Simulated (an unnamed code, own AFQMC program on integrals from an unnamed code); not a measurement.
**GaP− (doublet): quantum Monte Carlo beside coupled cluster, aug-cc-pVDZ**

Aim: compute GaP− (doublet) with auxiliary-field quantum Monte Carlo on the same integrals as coupled cluster, and set the energies side by side.

Computed with the unnamed code, Gaussian basis, and an in-house AFQMC program on its integrals; all values are calculated. Level: aug-cc-pVDZ, frozen cores.

To be run: PBE (unrestricted); r2SCAN (unrestricted); PBE0 (unrestricted); B3LYP (unrestricted); wB97M-V (unrestricted); B2PLYP (unrestricted); CCSD(T) on UHF; CCSDT(Q) on UHF; CCSD(T) on UHF; CCSD(T) on UHF; MP2 on UHF; Phaseless AFQMC, CISD trial on UHF; Phaseless AFQMC, single-determinant trial on UHF; Free-projection AFQMC, CISD trial on UHF.

5 further runs of the same task are left out: 5 that didn't finish.

### 1 The geometry

The geometry is a PBE0/def2-TZVPD stationary point (not a proven minimum). No spin-orbit coupling is included. The filled d shell of Ga may be among the frozen orbitals whatever the setting's name suggests; the logs give the count.

2 atoms, charge -1, spin multiplicity 2.

Atoms are counted from 1 here; the program's logs count them from 0.

Bond lengths: P1–Ga2 2.129 Å.

As a file:

```xyz
2
GaP
P     0.00000    0.00000    0.00000
Ga    0.00000    0.00000    2.12930
```

### 2 PBE (unrestricted)

Input file in.yaml:

```yaml
crystal:
  periodic: [false, false, false]
  atoms:
    - {symbol: P, position_ang: [0.000000, 0.000000, 0.000000]}
    - {symbol: Ga, position_ang: [0.000000, 0.000000, 2.129300]}
basis:
  gaussian: {orbitals: aug-cc-pVDZ}
total_charge: -1
magnetization: {spin_polarized: true, initial_magnetization: 1}
hamiltonian: {xc: {name: PBE}}
output: {orbitals: {seedname: orbitals}}
```

Launch:

```console
dft run in.yaml --threads 1 --pin off --events-out ev --progress --plain --max-ram 1382MiB
```

Log:

```text
Functional definition: PBE
  name "PBE"
  cite "Perdew, Burke & Ernzerhof, Phys. Rev. Lett. 77, 3865 (1996) doi:10.1103/PhysRevLett.77.3865"
  parent pbe
  parameter kappa = 0.804
  parameter beta = 0.06672455060314922
  exchange = pbe_x(kappa = kappa, mu = beta*pi^2/3)
  correlation = pbe_c(beta = beta)
744 factors; their error is unknown
mean field evaluation 1: about -61653.5582 eV, gradient 9.2e0 eV
mean field evaluation 2: about -61652.5935 eV, gradient 1.2e1 eV
mean field evaluation 4: about -61653.9781 eV, gradient 7.6e-1 eV
mean field evaluation 8: about -61653.9835 eV, gradient 3.2e-2 eV
mean field evaluation 16: about -61653.9757 eV, gradient 7.0e-5 eV
mean field evaluation 32: about -61649.1193 eV, gradient 1.2e1 eV
mean field evaluation 64: about -61651.0035 eV, gradient 8.1e-1 eV
mean field evaluation 96: about -61653.9569 eV, gradient 6.7e-1 eV
mean field -61653.97570240 eV, -2265.7418164974 hartree, gradient 4.9e-6 eV, S^2 0.754060; 10 other end points of the search recorded, 0 dependent functions left out
reference -61653.97574273 eV, -2265.7418179797 hartree; 24, 23 occupied and 39, 40 virtual orbitals, 744 factors
Total energy: -61653.97574273 eV, -2265.7418179797 hartree
```

Wall time 12 s (1 thread of Intel Xeon Platinum 8488C (Sapphire Rapids), shared host).

From the report: ⟨S²⟩ of the determinant 0.754 (pure doublet: 0.75).

### 3 r2SCAN (unrestricted)

in.yaml: that of step 2 with these lines changed.

```diff
@@ -9,3 +9,2 @@
 magnetization: {spin_polarized: true, initial_magnetization: 1}
-hamiltonian: {xc: {name: PBE}}
-output: {orbitals: {seedname: orbitals}}
+hamiltonian: {xc: {name: r2SCAN}}
```

Same command.

Log (excerpt; [...] marks lines left out):

```text
Functional definition: r2SCAN
  name "r2SCAN"
  cite "Furness, Kaplan, Ning, Perdew & Sun, J. Phys. Chem. Lett. 11, 8208 (2020) doi:10.1021/acs.jpclett.0c02405"
  cite "Furness, Kaplan, Ning, Perdew & Sun, J. Phys. Chem. Lett. 11, 9248 (2020) doi:10.1021/acs.jpclett.0c03077"
  parent r2scan
[...]
744 factors; their error is unknown
[...]
mean field -61664.98171226 eV, -2266.1462798998 hartree, gradient 1.2e-5 eV, S^2 0.760800; 6 other end points of the search recorded, 0 dependent functions left out
reference -61664.98176331 eV, -2266.1462817757 hartree; 24, 23 occupied and 39, 40 virtual orbitals, 744 factors
Total energy: -61664.98176331 eV, -2266.1462817757 hartree
```

It took 8.5 s on 1 thread of Intel Xeon Platinum 8488C (Sapphire Rapids), shared host.

From the report: ⟨S²⟩ of the determinant 0.761 (pure doublet: 0.75).

### 4 PBE0 (unrestricted)

in.yaml: that of step 3 with these lines changed.

```diff
@@ -9,2 +9,3 @@
 magnetization: {spin_polarized: true, initial_magnetization: 1}
-hamiltonian: {xc: {name: r2SCAN}}
+hamiltonian: {xc: {name: PBE0}}
+output: {orbitals: {seedname: orbitals}}
```

Launched as before.

Log (excerpt; [...] marks lines left out):

```text
Functional definition: PBE0
  name "PBE0"
  cite "Adamo & Barone, J. Chem. Phys. 110, 6158 (1999) doi:10.1063/1.478522"
  cite "Perdew, Burke & Ernzerhof, Phys. Rev. Lett. 77, 3865 (1996) doi:10.1103/PhysRevLett.77.3865"
  parent pbe
[...]
690 factors; integrals over basis functions are off by at most 5.3e-4 eV
[...]
mean field -61655.61414268 eV, -2265.8020280671 hartree, gradient 6.3e-6 eV, S^2 0.758081; 3 other end points of the search recorded, 0 dependent functions left out
reference -61655.61417400 eV, -2265.8020292181 hartree; 24, 23 occupied and 39, 40 virtual orbitals, 690 factors
Total energy: -61655.61417400 eV, -2265.8020292181 hartree
```

It took 3.3 s on 1 thread of Intel Xeon Platinum 8488C (Sapphire Rapids), shared host.

From the report: ⟨S²⟩ of the determinant 0.758 (pure doublet: 0.75).

### 5 B3LYP (unrestricted)

in.yaml: that of step 4 with these lines changed.

```diff
@@ -9,3 +9,2 @@
 magnetization: {spin_polarized: true, initial_magnetization: 1}
-hamiltonian: {xc: {name: PBE0}}
-output: {orbitals: {seedname: orbitals}}
+hamiltonian: {xc: {name: B3LYP}}
```

Launched as before.

Log (excerpt; [...] marks lines left out):

```text
Functional definition: B3LYP
  name "B3LYP"
  cite "Stephens, Devlin, Chabalowski & Frisch, J. Phys. Chem. 98, 11623 (1994) doi:10.1021/j100096a001"
  cite "Becke, Phys. Rev. A 38, 3098 (1988) doi:10.1103/PhysRevA.38.3098"
  cite "Lee, Yang & Parr, Phys. Rev. B 37, 785 (1988) doi:10.1103/PhysRevB.37.785"
  cite "Vosko, Wilk & Nusair, Can. J. Phys. 58, 1200 (1980) doi:10.1139/p80-159"
[...]
690 factors; integrals over basis functions are off by at most 5.3e-4 eV
[...]
mean field -61667.94284760 eV, -2266.2550996162 hartree, gradient 5.5e-6 eV, S^2 0.755552; 6 other end points of the search recorded, 0 dependent functions left out
reference -61667.94302612 eV, -2266.2551061767 hartree; 24, 23 occupied and 39, 40 virtual orbitals, 690 factors
Total energy: -61667.94302612 eV, -2266.2551061767 hartree
```

It took 7.5 s on 1 thread of Intel Xeon Platinum 8488C (Sapphire Rapids), shared host.

From the report: ⟨S²⟩ of the determinant 0.756 (pure doublet: 0.75).

### 6 wB97M-V (unrestricted)

in.yaml: that of step 5 with these lines changed.

```diff
@@ -9,2 +9,3 @@
 magnetization: {spin_polarized: true, initial_magnetization: 1}
-hamiltonian: {xc: {name: B3LYP}}
+hamiltonian: {xc: {name: wB97M-V}}
+output: {orbitals: {seedname: orbitals}}
```

The command is unchanged.

Log (excerpt; [...] marks lines left out):

```text
Functional definition: wB97M-V
  name "wB97M-V"
  cite "Mardirossian & Head-Gordon, J. Chem. Phys. 144, 214110 (2016) doi:10.1063/1.4952647"
  cite "Becke, J. Chem. Phys. 107, 8554 (1997) doi:10.1063/1.475007"
  cite "Vydrov & Van Voorhis, J. Chem. Phys. 133, 244103 (2010) doi:10.1063/1.3521275"
  # Of w^i u^j: cxij and so on, Table III.
[...]
  gx(w, u) = 1 - cx + cx01*u + cx10*w
  gss(w, u) = css00 + css04*u^4 + css10*w + css20*w^2 + css43*w^4*u^3
  gos(w, u) = cos00 + cos10*w + (cos20 + cos21*u)*w^2 + (cos60 + cos61*u)*w^6
[...]
      + integral(e_c_pw_mod_opposite_spin*gos(b97_w_opposite, b97_u_opposite)) + vv10(b, c)
690 factors; integrals over basis functions are off by at most 5.3e-4 eV
257 factors; integrals over basis functions are off by at most 1.8e-5 eV
[...]
mean field -61662.62359840 eV, -2266.0596208138 hartree, gradient 1.7e-6 eV, S^2 0.759649; 1 other end points of the search recorded, 0 dependent functions left out
reference -61662.62364284 eV, -2266.0596224467 hartree; 24, 23 occupied and 39, 40 virtual orbitals, 690 factors
Total energy: -61662.62364284 eV, -2266.0596224467 hartree
```

Wall time 15 s (1 thread of Intel Xeon Platinum 8488C (Sapphire Rapids), shared host); peak memory 0.3 GiB.

From the report: ⟨S²⟩ of the determinant 0.760 (pure doublet: 0.75).

### 7 B2PLYP (unrestricted)

in.yaml: that of step 6 with these lines changed.

```diff
@@ -9,3 +9,3 @@
 magnetization: {spin_polarized: true, initial_magnetization: 1}
-hamiltonian: {xc: {name: wB97M-V}}
-output: {orbitals: {seedname: orbitals}}
+hamiltonian: {xc: {name: B2PLYP}}
+correlation: {electrons: outside_noble_gas}
```

The command is unchanged.

Log (excerpt; [...] marks lines left out):

```text
Functional definition: B2PLYP
  name "B2PLYP"
  cite "Grimme, J. Chem. Phys. 124, 034108 (2006) doi:10.1063/1.2148954"
  cite "Becke, Phys. Rev. A 38, 3098 (1988) doi:10.1103/PhysRevA.38.3098"
  cite "Lee, Yang & Parr, Phys. Rev. B 37, 785 (1988) doi:10.1103/PhysRevB.37.785"
[...]
690 factors; integrals over basis functions are off by at most 5.3e-4 eV
[...]
mean field -61649.48280769 eV, -2265.5767056624 hartree, gradient 1.1e-6 eV, S^2 0.778772; 6 other end points of the search recorded, 0 dependent functions left out
19 core orbitals not correlated: weight in the atoms' cores, before any rotation towards them, 0.995 or more for the frozen orbitals, at most 0.006 for the correlated occupied ones
reference -61649.48291554 eV, -2265.5767096256 hartree; 5, 4 occupied and 39, 40 virtual orbitals, 690 factors
second order -5.64526597 eV of doubles, -0.00000000 eV of singles
Total energy: -61651.00713735 eV, -2265.6327237441 hartree
```

It took 17 s on 1 thread of Intel Xeon Platinum 8488C (Sapphire Rapids), shared host.

From the report: ⟨S²⟩ of the determinant 0.779 (pure doublet: 0.75).

### 8 CCSD(T) on UHF

in.yaml: that of step 7 with these lines changed.

```diff
@@ -9,3 +9,2 @@
 magnetization: {spin_polarized: true, initial_magnetization: 1}
-hamiltonian: {xc: {name: B2PLYP}}
-correlation: {electrons: outside_noble_gas}
+correlation: {method: ccsd_t, electrons: outside_noble_gas, hamiltonian_folder: ham}
```

Same command.

Log (excerpt; [...] marks lines left out):

```text
Functional definition: HF
  name "HF"
  cite "Fock, Z. Phys. 61, 126 (1930) doi:10.1007/BF01340294"
  parent pbe
[...]
690 factors; integrals over basis functions are off by at most 5.3e-4 eV
[...]
mean field -61605.37507969 eV, -2263.9557765556 hartree, gradient 2.8e-6 eV, S^2 0.856376; 25 other end points of the search recorded, 0 dependent functions left out
determinant -61605.37507969 eV, -2263.9557765556 hartree, with singles and doubles -61610.33484743 eV, -2264.1380446582 hartree
determinant -61605.36984890 eV, -2263.9555843276 hartree, with singles and doubles -61610.33098890 eV, -2264.1379028599 hartree
determinant -61605.08466793 eV, -2263.9451041202 hartree, with singles and doubles -61610.44466386 eV, -2264.1420803377 hartree
determinant -61603.51031074 eV, -2263.8872475607 hartree, with singles and doubles -61608.11658877 eV, -2264.0565251561 hartree
[...]
determinant -61603.06684439 eV, -2263.8709504730 hartree, with singles and doubles -61607.51758581 eV, -2264.0345122032 hartree
determinant -61605.37507969 eV, -2263.9557765556 hartree, with singles and doubles -61610.32872616 eV, -2264.1378197056 hartree
determinant -61605.36984890 eV, -2263.9555843276 hartree, with singles and doubles -61610.33138619 eV, -2264.1379174599 hartree
determinant -61605.08466793 eV, -2263.9451041202 hartree, with singles and doubles -61610.45018078 eV, -2264.1422830808 hartree
19 core orbitals not correlated: weight in the atoms' cores, before any rotation towards them, 0.995 or more for the frozen orbitals, at most 0.004 for the correlated occupied ones
reference -61605.08466793 eV, -2263.9451041202 hartree; 5, 4 occupied and 39, 40 virtual orbitals, 690 factors
second order -4.76439074 eV of doubles, -0.00000000 eV of singles
cycle   1  -5.36551338 eV  change   -5.3e-7 eV  update   4.1e-6
perturbative correction -0.36465052 eV, -0.0134006593 hartree
Total energy: -61610.81483183 eV, -2264.1556837594 hartree
```

Run time: 65 s. Hardware: 1 thread of Intel Xeon Platinum 8488C (Sapphire Rapids), shared host.

From the report: ⟨S²⟩ of the determinant 0.907 (pure doublet: 0.75); correlation -5.7302 eV; T1 0.054; largest double amplitude 0.05.

This run also writes the integrals to the folder ham.

### 9 CCSDT(Q) on UHF

in.yaml: that of step 8 with these lines changed.

```diff
@@ -9,2 +9,2 @@
 magnetization: {spin_polarized: true, initial_magnetization: 1}
-correlation: {method: ccsd_t, electrons: outside_noble_gas, hamiltonian_folder: ham}
+correlation: {method: ccsdt_q, electrons: outside_noble_gas}
```

Same command.

Log (excerpt; [...] marks lines left out):

```text
Functional definition: HF
  name "HF"
  cite "Fock, Z. Phys. 61, 126 (1930) doi:10.1007/BF01340294"
  parent pbe
[...]
1132 factors; integrals over basis functions are off by at most 1.5e-7 eV
[...]
mean field -61605.37517706 eV, -2263.9557801338 hartree, gradient 2.7e-6 eV, S^2 0.856376; 29 other end points of the search recorded, 0 dependent functions left out
determinant -61605.37517706 eV, -2263.9557801338 hartree, with singles and doubles -61610.33495185 eV, -2264.1380484954 hartree
determinant -61605.36994626 eV, -2263.9555879056 hartree, with singles and doubles -61610.33109326 eV, -2264.1379066949 hartree
determinant -61605.08476444 eV, -2263.9451076669 hartree, with singles and doubles -61610.44476546 eV, -2264.1420840711 hartree
determinant -61603.51040898 eV, -2263.8872511708 hartree, with singles and doubles -61608.11652117 eV, -2264.0565226719 hartree
[...]
determinant -61605.37517706 eV, -2263.9557801338 hartree, with singles and doubles -61610.32883051 eV, -2264.1378235405 hartree
determinant -61605.36994626 eV, -2263.9555879056 hartree, with singles and doubles -61610.33149029 eV, -2264.1379212856 hartree
determinant -61605.08476444 eV, -2263.9451076669 hartree, with singles and doubles -61610.45028225 eV, -2264.1422868094 hartree
19 core orbitals not correlated: weight in the atoms' cores, before any rotation towards them, 0.995 or more for the frozen orbitals, at most 0.004 for the correlated occupied ones
reference -61605.08476444 eV, -2263.9451076669 hartree; 5, 4 occupied and 39, 40 virtual orbitals, 1132 factors
second order -4.76439862 eV of doubles, -0.00000000 eV of singles
cycle   1  -5.01620374 eV  change   -2.5e-1 eV  update   1.3e-1
[...]
cycle  23  -5.77499732 eV  change    1.5e-7 eV  update   7.1e-7
perturbative correction -0.04575527 eV, -0.0016814752 hartree
Total energy: -61610.90551703 eV, -2264.1590163791 hartree
```

It took 1.7 min on 1 thread of Intel Xeon Platinum 8488C (Sapphire Rapids), shared host; peak memory 0.52 GiB.

From the report: ⟨S²⟩ of the determinant 0.907 (pure doublet: 0.75); correlation -5.8208 eV; T1 0.061; largest double amplitude 0.07.

### 10 CCSD(T) on UHF

Input file in.yaml:

```yaml
crystal:
  periodic: [false, false, false]
  atoms:
    - {symbol: P, position_ang: [0.000000, 0.000000, 0.000000]}
    - {symbol: Ga, position_ang: [0.000000, 0.000000, 2.129300]}
basis:
  gaussian: {orbitals: "def2-TZVPPD.json"}
total_charge: -1
magnetization: {spin_polarized: true, initial_magnetization: 1}
correlation: {method: ccsd_t, electrons: outside_noble_gas}
```

Same command.

Log (excerpt; [...] marks lines left out):

```text
Functional definition: HF
  name "HF"
  cite "Fock, Z. Phys. 61, 126 (1930) doi:10.1007/BF01340294"
  parent pbe
[...]
626 factors; integrals over basis functions are off by at most 9.9e-4 eV
[...]
mean field -61606.26776485 eV, -2263.9885821300 hartree, gradient 9.9e-6 eV, S^2 0.866758; 29 other end points of the search recorded, 0 dependent functions left out
determinant -61606.26776485 eV, -2263.9885821300 hartree, with singles and doubles -61612.12872750 eV, -2264.2039685350 hartree
determinant -61606.26045873 eV, -2263.9883136353 hartree, with singles and doubles -61612.12998497 eV, -2264.2040147461 hartree
determinant -61605.96581370 eV, -2263.9774856299 hartree, with singles and doubles -61612.21340972 eV, -2264.2070805489 hartree
determinant -61604.39742128 eV, -2263.9198482719 hartree, with singles and doubles -61609.67259178 eV, -2264.1137072119 hartree
[...]
determinant -61603.03918766 eV, -2263.8699341070 hartree, with singles and doubles -61609.34819861 eV, -2264.1017859828 hartree
determinant -61606.26776485 eV, -2263.9885821300 hartree, with singles and doubles -61612.06463389 eV, -2264.2016131381 hartree
determinant -61606.26045873 eV, -2263.9883136353 hartree, with singles and doubles -61612.06787884 eV, -2264.2017323878 hartree
determinant -61605.96581370 eV, -2263.9774856299 hartree, with singles and doubles -61612.15946916 eV, -2264.2050982699 hartree
19 core orbitals not correlated: weight in the atoms' cores, before any rotation towards them, 0.995 or more for the frozen orbitals, at most 0.004 for the correlated occupied ones
reference -61605.96581370 eV, -2263.9774856299 hartree; 5, 4 occupied and 78, 79 virtual orbitals, 626 factors
second order -5.61416937 eV of doubles, -0.00000000 eV of singles
cycle   1  -6.19365512 eV  change    3.4e-7 eV  update   3.8e-6
perturbative correction -0.47713927 eV, -0.0175345446 hartree
Total energy: -61612.63660808 eV, -2264.2226328019 hartree
```

It took 1.7 min on 1 thread of Intel Xeon Platinum 8488C (Sapphire Rapids), shared host; peak memory 0.48 GiB.

From the report: ⟨S²⟩ of the determinant 0.882 (pure doublet: 0.75); correlation -6.6708 eV; T1 0.050; largest double amplitude 0.05.

### 11 CCSD(T) on UHF

in.yaml: that of step 10 with these lines changed.

```diff
@@ -6,3 +6,3 @@
 basis:
-  gaussian: {orbitals: "def2-TZVPPD.json"}
+  gaussian: {orbitals: "def2-QZVPPD.json"}
 total_charge: -1
```

Same command.

Log:

```text
Functional definition: HF
  name "HF"
  cite "Fock, Z. Phys. 61, 126 (1930) doi:10.1007/BF01340294"
  parent pbe
  exchange = exact_x
  correlation = 0
1099 factors; integrals over basis functions are off by at most 8.2e-4 eV
mean field evaluation 1: about -61606.5830 eV, gradient 8.5e0 eV
mean field evaluation 2: about -61606.5840 eV, gradient 8.5e0 eV
mean field evaluation 4: about -61607.2870 eV, gradient 1.8e0 eV
mean field evaluation 8: about -61607.3482 eV, gradient 2.0e-1 eV
mean field evaluation 16: about -61607.3453 eV, gradient 8.2e-2 eV
mean field evaluation 32: about -61607.3501 eV, gradient 6.3e-4 eV
mean field evaluation 64: about -61607.3412 eV, gradient 2.7e-1 eV
mean field evaluation 96: about -61607.3501 eV, gradient 1.2e-5 eV
mean field evaluation 128: about -61607.6352 eV, gradient 2.6e-2 eV
mean field evaluation 160: about -61607.6352 eV, gradient 2.2e-3 eV
mean field evaluation 192: about -61607.6379 eV, gradient 3.2e-1 eV
mean field evaluation 224: about -61607.6352 eV, gradient 1.4e-3 eV
mean field evaluation 256: about -61607.6391 eV, gradient 2.0e-1 eV
mean field evaluation 288: about -61607.6352 eV, gradient 1.8e-2 eV
mean field evaluation 320: about -61605.3047 eV, gradient 2.7e-2 eV
mean field evaluation 352: about -61607.6429 eV, gradient 2.7e-4 eV
mean field evaluation 384: about -61605.4692 eV, gradient 6.7e-3 eV
mean field evaluation 416: about -61605.6607 eV, gradient 4.4e-1 eV
mean field evaluation 448: about -61604.7136 eV, gradient 5.0e-2 eV
mean field evaluation 480: about -61605.3850 eV, gradient 1.2e0 eV
mean field evaluation 512: about -61604.5221 eV, gradient 6.1e-1 eV
mean field evaluation 544: about -61604.7682 eV, gradient 5.1e-1 eV
mean field evaluation 576: about -61604.7805 eV, gradient 1.9e-2 eV
mean field evaluation 608: about -61605.1084 eV, gradient 4.8e-1 eV
mean field evaluation 640: about -61604.2701 eV, gradient 1.9e0 eV
mean field evaluation 672: about -61604.8343 eV, gradient 1.9e0 eV
mean field evaluation 704: about -61603.6999 eV, gradient 2.2e0 eV
mean field evaluation 736: about -61604.2961 eV, gradient 2.9e-3 eV
mean field evaluation 768: about -61607.6352 eV, gradient 9.2e-3 eV
mean field evaluation 800: about -61605.2542 eV, gradient 1.3e0 eV
mean field evaluation 832: about -61605.4669 eV, gradient 8.1e-2 eV
mean field -61607.64294199 eV, -2264.0391189578 hartree, gradient 4.7e-6 eV, S^2 0.872033; 27 other end points of the search recorded, 0 dependent functions left out
determinant -61607.64294199 eV, -2264.0391189578 hartree, with singles and doubles -61613.89354104 eV, -2264.2688242364 hartree
determinant -61607.63519268 eV, -2264.0388341760 hartree, with singles and doubles -61613.89727006 eV, -2264.2689612752 hartree
determinant -61607.35008863 eV, -2264.0283567955 hartree, with singles and doubles -61613.98510397 eV, -2264.2721891118 hartree
determinant -61605.69822957 eV, -2263.9676520945 hartree, with singles and doubles -61611.54730054 eV, -2264.1826014883 hartree
determinant -61605.46916893 eV, -2263.9592342714 hartree, with singles and doubles -61611.04589581 eV, -2264.1641752041 hartree
determinant -61605.46128530 eV, -2263.9589445532 hartree, with singles and doubles -61611.36888068 eV, -2264.1760446792 hartree
determinant -61605.34923641 eV, -2263.9548268325 hartree, with singles and doubles -61611.24503779 eV, -2264.1714935369 hartree
determinant -61605.30502613 eV, -2263.9532021346 hartree, with singles and doubles -61610.67001539 eV, -2264.1503618535 hartree
determinant -61605.27996091 eV, -2263.9522810049 hartree, with singles and doubles -61610.64871173 eV, -2264.1495789583 hartree
determinant -61605.21474186 eV, -2263.9498842489 hartree, with singles and doubles -61610.97248734 eV, -2264.1614774928 hartree
determinant -61605.09559499 eV, -2263.9455056822 hartree, with singles and doubles -61610.80086206 eV, -2264.1551703801 hartree
determinant -61604.93072487 eV, -2263.9394468172 hartree, with singles and doubles -61610.33060466 eV, -2264.1378887394 hartree
determinant -61604.71385587 eV, -2263.9314770284 hartree, with singles and doubles -61610.84559936 eV, -2264.1568144453 hartree
determinant -61604.29606995 eV, -2263.9161236791 hartree, with singles and doubles -61610.10608449 eV, -2264.1296377754 hartree
```

Wall time 6.4 min (1 thread of Intel Xeon Platinum 8488C (Sapphire Rapids), shared host).

The run was cut at its time limit; it gives no energy for the table.

(Part 1 of 2 ends here.)
